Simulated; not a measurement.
# ZrH: how the settings move a relaxation

Question: which choices in the input matter for ZrH?

Method: reference: DFT, PBEsol, PAW with the program's default frozen-core files, scalar-relativistic; relaxation of cell and atoms.

1 further run of the same task is left out (set aside as unsound or not needed).

### 1 The starting structure

Symmetry: P4_2/mmc, No. 131, tetragonal system. Conventional cell: a = 3.243 Å, b = 3.243 Å, c = 4.948 Å, α = 90.00°, β = 90.00°, γ = 90.00°. Around Zr (site symmetry mmm) lie 4 H at 2.04 Å. H (site symmetry -4m2) has 4 Zr at 2.04 Å as nearest neighbours.

As a file:

```
Zr H
1.0
     3.24279    0.00000    0.00000
     0.00000    3.24279    0.00000
     0.00000    0.00000    4.94800
Zr H
2 2
Direct
  0.00000 0.50000 0.00000
  0.50000 0.00000 0.50000
  0.00000 0.00000 0.75000
  0.00000 0.00000 0.25000
```

### 2 Baseline

input.yaml

```yaml
crystal:
  lattice:
    - [3.2427916985, 0.0, 0.0]
    - [0.0, 3.2427916985, 0.0]
    - [0.0, 0.0, 4.948]
  atoms:
    - { symbol: Zr, position: [0.0, 0.5, 0.0] }
    - { symbol: Zr, position: [0.5, 0.0, 0.5] }
    - { symbol: H, position: [0.0, 0.0, 0.75] }
    - { symbol: H, position: [0.0, 0.0, 0.25] }
kpoints:
  mp_grid: { grid: [10, 10, 6] }
scf:
  occupations: { method: fermi_dirac, width: 0.1 }
hamiltonian:
  xc: pbesol
  pseudopotentials: { kind: paw }
relax:
  f_tol: 0.002
  max_steps: 80
  cell: {}
output:
  forces: true
  stress: true
  write_density: true
  write_potential: true
  elf: true
  volumetric_format: npy
```

The run is started by

```
$ dft run input.yaml --threads 1 --pin off --max-ram 3072MiB --backend cpu --events-out ev --progress --plain --runs-dir out
```

The main lines of its log:

```text
[...]
Basis set: ecut = 420 eV, 1025 PW (Γ), exchange–correlation on 48×48×72 points (8 copies of the dense FFT grid, shifted against one another)
[...]
k-points: 84 of 600
[...]
SCF iter   1: F=—  HF=-8290.505692 eV  |F-HF|=—  |Δ(HF+E_count)|=         —  Δρ=7.67e-3  dr2=2.48e-2  ethr=1.77e-3  ⟨swp⟩=4.5  Hψ=5906  notcnv=0
preconditioner: auto → Kerker (q_TF=auto, 2.430 Å⁻¹)  [metal: Δε(μ)=0.009 eV  Ē_g=4.897 eV  σ=0.100 eV  W_gap=0.02  n_scr=14 (ndim 8)  ℏωp=16.3 eV  f_vac=0.000  D(μ)=2.15/eV (n_scr^D=16)]
SCF iter   2: F=—  HF=-8290.501046 eV  |F-HF|=—  |Δ(HF+E_count)|=   4.65e-3  Δρ=4.59e-3  dr2=9.78e-3  ethr=9.53e-5  ⟨swp⟩=1.0  Hψ=2100  notcnv=0
[...]
relax step   1: F+E_penalty+E_count = -8290.49826614 eV  Δ(F+E_penalty+E_count) = +0.000e0 eV  max|allowed force component| = 2.168e-19 eV/Å  Δτ_max = 0.0000 Å  P = -2.524 GPa  Ω = 52.032 Å³  (6 SCF iters, dr2 threshold 1.00e-7 eV, accepted)
[...]
Basis set: ecut = 420 eV, 945 PW (Γ), exchange–correlation on 48×48×72 points (8 copies of the dense FFT grid, shifted against one another)
[...]
relax step   2: F+E_penalty+E_count = -8290.45671346 eV  Δ(F+E_penalty+E_count) = +4.155e-2 eV  max|allowed force component| = 1.193e-18 eV/Å  Δτ_max = 0.0000 Å  P = +7.341 GPa  Ω = 48.084 Å³  energy of the carried Pulay correction = +2.024e-3 eV  (5 SCF iters
[...]
Basis set: ecut = 420 eV, 1001 PW (Γ), exchange–correlation on 48×48×72 points (8 copies of the dense FFT grid, shifted against one another)
[...]
relax step   3: F+E_penalty+E_count = -8290.51475626 eV  Δ(F+E_penalty+E_count) = -1.649e-2 eV  max|allowed force component| = 2.168e-19 eV/Å  Δτ_max = 0.0000 Å  P = -0.268 GPa  Ω = 50.912 Å³  energy of the carried Pulay correction = +5.775e-4 eV  (8 SCF iters
[...]
relax step   4: F+E_penalty+E_count = -8290.51490656 eV  Δ(F+E_penalty+E_count) = -1.503e-4 eV  max|allowed force component| = 1.626e-19 eV/Å  Δτ_max = 0.0000 Å  P = +0.009 GPa  Ω = 50.798 Å³  energy of the carried Pulay correction = +6.339e-4 eV  (3 SCF iters
[...]
SCF iter   4: F=—  HF=-8290.514348 eV  |F-HF|=—  |Δ(HF+E_count)|=  3.29e-10  Δρ=3.34e-7  dr2=5.59e-11  ethr=4.71e-12  ⟨swp⟩=2.4  Hψ=2003  notcnv=0
SCF iter   5: F=-8290.514348 eV  HF=-8290.514348 eV  |F-HF|=0.00e0  |Δ(HF+E_count)|=  5.46e-12  Δρ=4.79e-8  dr2=7.64e-13  ethr=1.00e-12  ⟨swp⟩=5.2  Hψ=5686  notcnv=0
[...]
relax step   5: F+E_penalty+E_count = -8290.51434836 eV  Δ(F+E_penalty+E_count) = +5.582e-4 eV  max|allowed force component| = 1.084e-19 eV/Å  Δτ_max = 0.0000 Å  P = +0.004 GPa  Ω = 50.798 Å³  stress off target by 1.89e-2 GPa  SCF on the basis re-selected at t
[...]
SCF converged after 5 iterations
Free energy (F): -8290.514348 eV
[...]
E sigma→0 (E₀):  -8290.479883 eV
[...]
Fermi energy:    12.993032 eV
[...]
  P = ⅓ Tr σ = 0.0043 GPa (0.043 kbar)
[...]
--- Relaxed structure (4 steps of the walk, 3 accepted, 1 SCFs on fresh bases) ---
[...]
```

It took 13 s on 1 thread of Intel Xeon Platinum 8488C (Sapphire Rapids), shared host; peak memory 0.43 GiB.

### 3 Changed: eigensolver.kind davidson, preconditioner kerker_dos, xc rpbe, basis.precision f64

Changes to input.yaml since step 2:

```diff
@@ -14,4 +14,6 @@
   occupations: { method: fermi_dirac, width: 0.1 }
+  eigensolver: { kind: davidson }
+  mixing: { preconditioner: kerker_dos }
 hamiltonian:
-  xc: pbesol
+  xc: rpbe
   pseudopotentials: { kind: paw }
@@ -24,5 +26,3 @@
   stress: true
-  write_density: true
-  write_potential: true
-  elf: true
-  volumetric_format: npy
+basis:
+  precision: f64
```

The run is started by

```
$ dft run input.yaml --threads 1 --pin off --max-ram 3072MiB --backend cpu --events-out ev --progress --plain --runs-dir out
```

The program printed:

```text
Engine: dft
Pseudopotentials: kind: paw
Pseudopotential: Zr, paw, valence charge 12, recommended cutoff 420 eV (normal), Zr.paw
Pseudopotential: H, paw, valence charge 1, recommended cutoff 420 eV (normal), H.paw
Functional definition: RPBE
  parameter kappa = 0.804
  parameter beta = 0.06672455060314922
  exchange = rpbe_x(kappa = kappa, mu = beta*pi^2/3)
  correlation = pbe_c(beta = beta)
Crystal: 4 atoms, lattice volume = 52.032 Å³
Basis set: ecut = 420 eV, 1025 PW (Γ), exchange–correlation on 48×48×72 points (8 copies of the dense FFT grid, shifted against one another)
Bands: 17, of which v1, the nominal top of the filled ones, is band 13 counted from 1 (12 counted from 0)
Symmetry: 16 space group operations
Space group: P42/mmc (ITA 131), of the structure as read, at distance tolerance 3.7e-5 Å
k-points: 84 of 600
Non-local potential: Zr, projectors of the file, l = 0: 3, l = 1: 2, l = 2: 2, l = 3: 2
Non-local potential: H, projectors of the file, l = 0: 2, l = 1: 1
PAW form: soft (Blöchl's): semilocal exchange-correlation on the pseudo side does not see the compensation charge
PAW frozen core: Zr, regenerated for the run's functional, and the local potential with it (the file was generated under x = pbe(κ = 0.804, μ = 0.2195149727645171), c = pbe(β = 0.06672455060314922))
PAW one-centre angular grid: Zr, 590 points (default); XC on 64 Gauss nodes
PAW one-centre angular grid: H, 110 points (default); XC on 64 Gauss nodes
Initial density: superposition of atomic densities (neutral atoms: chi_scale 0, normalization atom), corrected by the library's trained network
Initial wavefunctions: pseudopotential atomic-orbital guess
Functional: x = rpbe, c = pbe(β = 0.06672455060314922)
SCF iter   1: F=—  HF=-8414.887700 eV  |F-HF|=—  |Δ(HF+E_count)|=         —  Δρ=7.38e-3  dr2=2.30e-2  ethr=1.77e-3  ⟨swp⟩=5.2  Hψ=5774  notcnv=0
SCF iter   2: F=—  HF=-8414.887688 eV  |F-HF|=—  |Δ(HF+E_count)|=   1.15e-5  Δρ=4.68e-3  dr2=1.06e-2  ethr=8.84e-5  ⟨swp⟩=2.6  Hψ=2722  notcnv=0  defer=1
iter 3 solved again at ethr=1.37e-6 eV; its pass at ethr=4.08e-5 eV (dr2=3.57e-4 eV) is discarded
SCF iter   3: F=—  HF=-8414.886648 eV  |F-HF|=—  |Δ(HF+E_count)|=   1.04e-3  Δρ=9.36e-4  dr2=3.63e-4  ethr=1.37e-6  ⟨swp⟩=3.8  Hψ=6168  notcnv=0  defer=1
SCF iter   4: F=—  HF=-8414.886600 eV  |F-HF|=—  |Δ(HF+E_count)|=   4.73e-5  Δρ=2.84e-4  dr2=3.50e-5  ethr=1.37e-6  ⟨swp⟩=3.1  Hψ=2801  notcnv=0  defer=1
SCF iter   5: F=—  HF=-8414.886605 eV  |F-HF|=—  |Δ(HF+E_count)|=   4.73e-6  Δρ=7.42e-5  dr2=1.71e-6  ethr=1.35e-7  ⟨swp⟩=3.2  Hψ=2962  notcnv=0
SCF iter   6: F=-8414.886605 eV  HF=-8414.886605 eV  |F-HF|=1.16e-8  |Δ(HF+E_count)|=   5.25e-7  Δρ=1.19e-5  dr2=5.09e-8  ethr=6.59e-9  ⟨swp⟩=4.1  Hψ=3568  notcnv=0
SCF 1 converged in 6 iterations: F = -8414.886605 eV  dr2 = 5.09e-8
  Residual-converged pass: ⟨swp⟩=4.0  Hψ=3900  notcnv=0  max |occ|·‖R‖ = 6.6e-6 eV (tolerance 6.7e-6 eV)  dr2=5.25e-8  dr2_onsite=9.24e-9  max |Δocc| = 3.3e-8
relax step   1: F+E_penalty+E_count = -8414.88660550 eV  Δ(F+E_penalty+E_count) = +0.000e0 eV  max|allowed force component| = 1.626e-19 eV/Å  Δτ_max = 0.0000 Å  P = +3.252 GPa  Ω = 52.032 Å³  (6 SCF iters, dr2 threshold 1.00e-7 eV, accepted)
Crystal: 4 atoms, lattice volume = 57.055 Å³
Basis set: ecut = 420 eV, 1137 PW (Γ), exchange–correlation on 48×48×72 points (8 copies of the dense FFT grid, shifted against one another)
Initial density: handed on by an earlier stage of this run
Initial wavefunctions: those handed on with the density
iter 1 solved again at ethr=1.12e-4 eV; its pass at ethr=1.00e-1 eV (dr2=2.91e-2 eV) is discarded
SCF iter   1: F=—  HF=-8414.835773 eV  |F-HF|=—  |Δ(HF+E_count)|=         —  Δρ=8.04e-3  dr2=3.57e-2  ethr=1.12e-4  ⟨swp⟩=5.8  Hψ=8686  notcnv=0
SCF iter   2: F=—  HF=-8414.827447 eV  |F-HF|=—  |Δ(HF+E_count)|=   8.33e-3  Δρ=4.58e-3  dr2=1.30e-2  ethr=1.12e-4  ⟨swp⟩=3.0  Hψ=2750  notcnv=0  defer=1
iter 3 solved again at ethr=8.97e-7 eV; its pass at ethr=4.99e-5 eV (dr2=2.33e-4 eV) is discarded
SCF iter   3: F=—  HF=-8414.823097 eV  |F-HF|=—  |Δ(HF+E_count)|=   4.35e-3  Δρ=7.58e-4  dr2=2.48e-4  ethr=8.97e-7  ⟨swp⟩=4.4  Hψ=6551  notcnv=0
SCF iter   4: F=—  HF=-8414.823076 eV  |F-HF|=—  |Δ(HF+E_count)|=   2.08e-5  Δρ=1.48e-4  dr2=1.58e-5  ethr=8.97e-7  ⟨swp⟩=3.0  Hψ=3123  notcnv=0
SCF iter   5: F=—  HF=-8414.823076 eV  |F-HF|=—  |Δ(HF+E_count)|=   4.64e-7  Δρ=6.07e-5  dr2=1.83e-6  ethr=6.08e-8  ⟨swp⟩=3.1  Hψ=3036  notcnv=0
SCF iter   6: F=-8414.823076 eV  HF=-8414.823076 eV  |F-HF|=1.65e-8  |Δ(HF+E_count)|=   7.81e-8  Δρ=1.22e-5  dr2=7.72e-8  ethr=7.03e-9  ⟨swp⟩=3.8  Hψ=3181  notcnv=0
SCF 2 converged in 6 iterations: F = -8414.823076 eV  dr2 = 7.72e-8
  Residual-converged pass: ⟨swp⟩=3.1  Hψ=3661  notcnv=0  max |occ|·‖R‖ = 1.3e-5 eV (tolerance 1.3e-5 eV)  dr2=7.75e-8  dr2_onsite=6.74e-9  max |Δocc| = 8.1e-9
relax step   2: F+E_penalty+E_count = -8414.82307566 eV  Δ(F+E_penalty+E_count) = +6.353e-2 eV  max|allowed force component| = 4.879e-19 eV/Å  Δτ_max = 0.0000 Å  P = -6.417 GPa  Ω = 57.055 Å³  energy of the carried Pulay correction = -2.711e-3 eV  (6 SCF iters, dr2 threshold 4.00e-7 eV, rejected (line search))
Crystal: 4 atoms, lattice volume = 53.565 Å³
Basis set: ecut = 420 eV, 1057 PW (Γ), exchange–correlation on 48×48×72 points (8 copies of the dense FFT grid, shifted against one another)
iter 1 solved again at ethr=4.82e-5 eV; its pass at ethr=1.00e-1 eV (dr2=1.25e-2 eV) is discarded
SCF iter   1: F=—  HF=-8414.907574 eV  |F-HF|=—  |Δ(HF+E_count)|=         —  Δρ=5.12e-3  dr2=1.37e-2  ethr=4.82e-5  ⟨swp⟩=5.2  Hψ=8475  notcnv=0
SCF iter   2: F=—  HF=-8414.904220 eV  |F-HF|=—  |Δ(HF+E_count)|=   3.35e-3  Δρ=2.92e-3  dr2=5.02e-3  ethr=4.82e-5  ⟨swp⟩=2.8  Hψ=2684  notcnv=0
iter 3 solved again at ethr=3.79e-7 eV; its pass at ethr=1.93e-5 eV (dr2=9.87e-5 eV) is discarded
SCF iter   3: F=—  HF=-8414.902457 eV  |F-HF|=—  |Δ(HF+E_count)|=   1.76e-3  Δρ=5.32e-4  dr2=1.03e-4  ethr=3.79e-7  ⟨swp⟩=4.3  Hψ=6336  notcnv=0
SCF iter   4: F=—  HF=-8414.902455 eV  |F-HF|=—  |Δ(HF+E_count)|=   1.46e-6  Δρ=1.18e-4  dr2=9.99e-6  ethr=3.79e-7  ⟨swp⟩=3.0  Hψ=3144  notcnv=0
SCF iter   5: F=—  HF=-8414.902449 eV  |F-HF|=—  |Δ(HF+E_count)|=   5.88e-6  Δρ=3.47e-5  dr2=6.01e-7  ethr=3.84e-8  ⟨swp⟩=3.0  Hψ=2992  notcnv=0
SCF iter   6: F=—  HF=-8414.902449 eV  |F-HF|=—  |Δ(HF+E_count)|=   1.35e-9  Δρ=7.13e-6  dr2=2.41e-8  ethr=2.31e-9  ⟨swp⟩=3.9  Hψ=3231  notcnv=0
SCF iter   7: F=—  HF=-8414.902449 eV  |F-HF|=—  |Δ(HF+E_count)|=   8.94e-9  Δρ=1.94e-6  dr2=2.27e-9  ethr=9.26e-11  ⟨swp⟩=3.7  Hψ=3407  notcnv=0
SCF iter   8: F=—  HF=-8414.902449 eV  |F-HF|=—  |Δ(HF+E_count)|=  8.19e-11  Δρ=3.79e-7  dr2=8.33e-11  ethr=8.73e-12  ⟨swp⟩=3.3  Hψ=3178  notcnv=0
SCF iter   9: F=-8414.902449 eV  HF=-8414.902449 eV  |F-HF|=5.46e-12  |Δ(HF+E_count)|=  2.55e-11  Δρ=1.26e-7  dr2=8.26e-12  ethr=1.00e-12  ⟨swp⟩=3.1  Hψ=2787  notcnv=0
SCF 3 converged in 9 iterations: F = -8414.902449 eV  dr2 = 8.26e-12
  Residual-converged pass: ⟨swp⟩=3.6  Hψ=3825  notcnv=0  max |occ|·‖R‖ = 1.3e-7 eV (tolerance 1.3e-7 eV)  dr2=7.12e-12  dr2_onsite=7.01e-14  max |Δocc| = 4.1e-8
relax step   3: F+E_penalty+E_count = -8414.90244932 eV  Δ(F+E_penalty+E_count) = -1.584e-2 eV  max|allowed force component| = 3.253e-19 eV/Å  Δτ_max = 0.0000 Å  P = -0.277 GPa  Ω = 53.565 Å³  energy of the carried Pulay correction = -8.455e-4 eV  (9 SCF iters, accepted)
Crystal: 4 atoms, lattice volume = 53.447 Å³
iter 1 solved again at ethr=1.85e-7 eV; its pass at ethr=1.00e-1 eV (dr2=4.80e-5 eV) is discarded
SCF iter   1: F=—  HF=-8414.902712 eV  |F-HF|=—  |Δ(HF+E_count)|=         —  Δρ=2.97e-4  dr2=3.54e-5  ethr=1.85e-7  ⟨swp⟩=8.8  Hψ=9208  notcnv=1
SCF iter   2: F=—  HF=-8414.902704 eV  |F-HF|=—  |Δ(HF+E_count)|=   7.69e-6  Δρ=1.79e-4  dr2=1.39e-5  ethr=1.36e-7  ⟨swp⟩=2.0  Hψ=2615  notcnv=0
iter 3 solved again at ethr=1.40e-9 eV; its pass at ethr=5.33e-8 eV (dr2=3.65e-7 eV) is discarded
SCF iter   3: F=-8414.902702 eV  HF=-8414.902702 eV  |F-HF|=1.25e-7  |Δ(HF+E_count)|=   2.39e-6  Δρ=2.99e-5  dr2=3.57e-7  ethr=1.40e-9  ⟨swp⟩=3.9  Hψ=6124  notcnv=0
SCF 4 converged in 3 iterations: F = -8414.902702 eV  dr2 = 3.57e-7
  Residual-converged pass: ⟨swp⟩=3.0  Hψ=3511  notcnv=0  max |occ|·‖R‖ = 1.3e-5 eV (tolerance 1.3e-5 eV)  dr2=3.75e-7  dr2_onsite=2.35e-8  max |Δocc| = 3.3e-9
relax step   4: F+E_penalty+E_count = -8414.90270188 eV  Δ(F+E_penalty+E_count) = -2.526e-4 eV  max|allowed force component| = 2.711e-19 eV/Å  Δτ_max = 0.0000 Å  P = -0.006 GPa  Ω = 53.447 Å³  energy of the carried Pulay correction = -7.830e-4 eV  (3 SCF iters, dr2 threshold 4.00e-7 eV, accepted)
Initial wavefunctions: pseudopotential atomic-orbital guess (no wavefunctions were taken with the density)
iter 1 solved again at ethr=3.57e-7 eV; its pass at ethr=1.00e-1 eV (dr2=9.28e-5 eV) is discarded
SCF iter   1: F=—  HF=-8414.903476 eV  |F-HF|=—  |Δ(HF+E_count)|=         —  Δρ=1.50e-4  dr2=6.65e-7  ethr=3.57e-7  ⟨swp⟩=10.9  Hψ=12675  notcnv=2
SCF iter   2: F=—  HF=-8414.903508 eV  |F-HF|=—  |Δ(HF+E_count)|=   3.24e-5  Δρ=7.81e-5  dr2=2.35e-7  ethr=2.56e-9  ⟨swp⟩=3.9  Hψ=3378  notcnv=0
iter 3 solved again at ethr=3.93e-11 eV; its pass at ethr=9.03e-10 eV (dr2=1.02e-8 eV) is discarded
SCF iter   3: F=—  HF=-8414.903520 eV  |F-HF|=—  |Δ(HF+E_count)|=   1.20e-5  Δρ=5.58e-6  dr2=1.01e-8  ethr=3.93e-11  ⟨swp⟩=3.8  Hψ=5967  notcnv=0
SCF iter   4: F=—  HF=-8414.903520 eV  |F-HF|=—  |Δ(HF+E_count)|=   4.09e-8  Δρ=7.83e-7  dr2=2.03e-10  ethr=3.88e-11  ⟨swp⟩=2.7  Hψ=2713  notcnv=0
SCF iter   5: F=-8414.903520 eV  HF=-8414.903520 eV  |F-HF|=1.46e-11  |Δ(HF+E_count)|=  3.02e-10  Δρ=1.99e-7  dr2=1.29e-11  ethr=1.00e-12  ⟨swp⟩=4.7  Hψ=3794  notcnv=0
SCF 5 converged in 5 iterations: F = -8414.903520 eV  dr2 = 1.29e-11
  Residual-converged pass: ⟨swp⟩=3.3  Hψ=3626  notcnv=0  max |occ|·‖R‖ = 1.3e-7 eV (tolerance 1.3e-7 eV)  dr2=1.33e-11  dr2_onsite=5.84e-13  max |Δocc| = 3.7e-11
relax step   5: F+E_penalty+E_count = -8414.90352004 eV  Δ(F+E_penalty+E_count) = -8.182e-4 eV  max|allowed force component| = 3.253e-19 eV/Å  Δτ_max = 0.0000 Å  P = +0.000 GPa  Ω = 53.447 Å³  stress off target by 2.83e-2 GPa  SCF on the basis re-selected at this cell (its energy is not comparable with the rows above)  (5 SCF iters)
basis re-selected at this cell: Δ(F+E_penalty+E_count) = -8.182e-4 eV, ΔP = +0.006 GPa vs the last step (what re-selecting the basis moved, of the pressure what is left beyond the Pulay correction that the steps carried, after the strain that the cell walked since its last selection, with what the two solves' SCF thresholds leave and, on support functions, any second-order correction that the steps lacked; it is no measure of the basis error at this ecutwfc). This SCF's stress stands 2.83e-2 GPa from its target on what of the cell is left free (relax.cell.stress_tol is 5.00e-2 GPa) and its largest allowed force component is 3.25e-19 eV/Å (relax.f_tol is 2.00e-3 eV/Å): within both
SCF converged after 5 iterations
Free energy (F): -8414.903520 eV
Harris-Foulkes:  -8414.903520 eV  (|F-HF|=1.46e-11)
Internal energy: -8414.830685 eV  (E = F + TS)
E sigma→0 (E₀):  -8414.867103 eV
Entropy (-TS):   -0.072835 eV (-18.209 meV/atom)
Fermi energy:    12.481296 eV
--- Per-component energies (eV) ---
  E_band       = -226.501865
  E_kinetic    = 693.385188
  E_local      = -1343.230105  (includes V_loc(G=0)·N_el)
  E_nonlocal   = 159.834915
  E_hartree    = 414.789660
  E_xc         = -342.684723
  E_vxc        = -406.095050  (∫ρ·V_xc dr)
  E_paw        = -5921.664781  (= ΣΔE_a)
  E_vpaw       = -159.973647  (= ΣTr[D̂ρ^β])
  E_aug_tail   = -0.002499  (compensation charges beyond the density's cutoff)
  E_ewald      = -2075.103086
  E_core_change = -0.155255  (= ΣΔE_core)
  E_smearing   = -0.072835  (= −TS)
  E_closure    = 0.000000  (closes the sum)
  Σ components = -8414.903520   (vs F -8414.903520, Δ=0.00e0)
--- Forces (eV/Å), atoms counted from 1 ---
  atom   1  Zr     0.00000000     0.00000000     0.00000000
  atom   2  Zr     0.00000000     0.00000000     0.00000000
  atom   3  H      0.00000000     0.00000000    -0.00000000
  atom   4  H      0.00000000     0.00000000     0.00000000
  max |Σ_I F_I| component: 1.58e-29 eV/Å
--- Stress (GPa, compression-positive) ---
       -0.013659       0.000000       0.000000
        0.000000      -0.013659       0.000000
        0.000000       0.000000       0.028300
  P = ⅓ Tr σ = 0.0003 GPa (0.003 kbar)
--- Relaxed structure (4 steps of the walk, 3 accepted, 1 SCFs on fresh bases) ---
  F+E_penalty+E_count = -8414.90352004 eV   max|allowed force component| = 3.253e-19 eV/Å   (the final SCF, on the basis selected at the relaxed cell)
  cell:  # Å, volume = 53.4471 Å³
    - [3.2543750372920894, 0.0, 0.0]
    - [0.0, 3.2543750372920894, 0.0]
    - [0.0, 0.0, 5.046480563665179]
  atoms:
    - { symbol: Zr, position: [9.279860743127705e-36, 0.5, 0.0] }
    - { symbol: Zr, position: [0.5, 5.567916445876622e-36, 0.49999999999999994] }
    - { symbol: H, position: [9.279860743127705e-36, -1.8559721486255408e-36, 0.7499999999999999] }
    - { symbol: H, position: [9.279860743127705e-36, -1.8559721486255408e-36, 0.24999999999999997] }
```

Wall time 14 s (1 thread of Intel Xeon Platinum 8488C (Sapphire Rapids), shared host); peak memory 0.4 GiB.

After a change of functional the difference of the totals has no physical meaning; the final volume goes from 50.80 to 53.45 Å³.

### 4 Side by side

| run | ending | energy change | pressure (GPa) | gap (eV) | force (eV/Å) | cycles | time |
| --- | --- | --- | --- | --- | --- | --- | --- |
| reference | converged | - | 0.0 | 0.00 | 0.00 | 27 | 13 s |
| 1: eigensolver.kind davidson, preconditioner kerker_dos, xc rpbe, basis.precision f64 | converged | not comparable | 0.0 | 0.00 | 0.00 | 29 | 14 s |

Times don't compare one to one where runs were asked for different outputs or read a saved state (see the inputs); cycles may leave out searches for a lower state.

What this shows: Total energies don't compare across a change of functional; the final volume goes from 50.80 to 53.45 Å³.
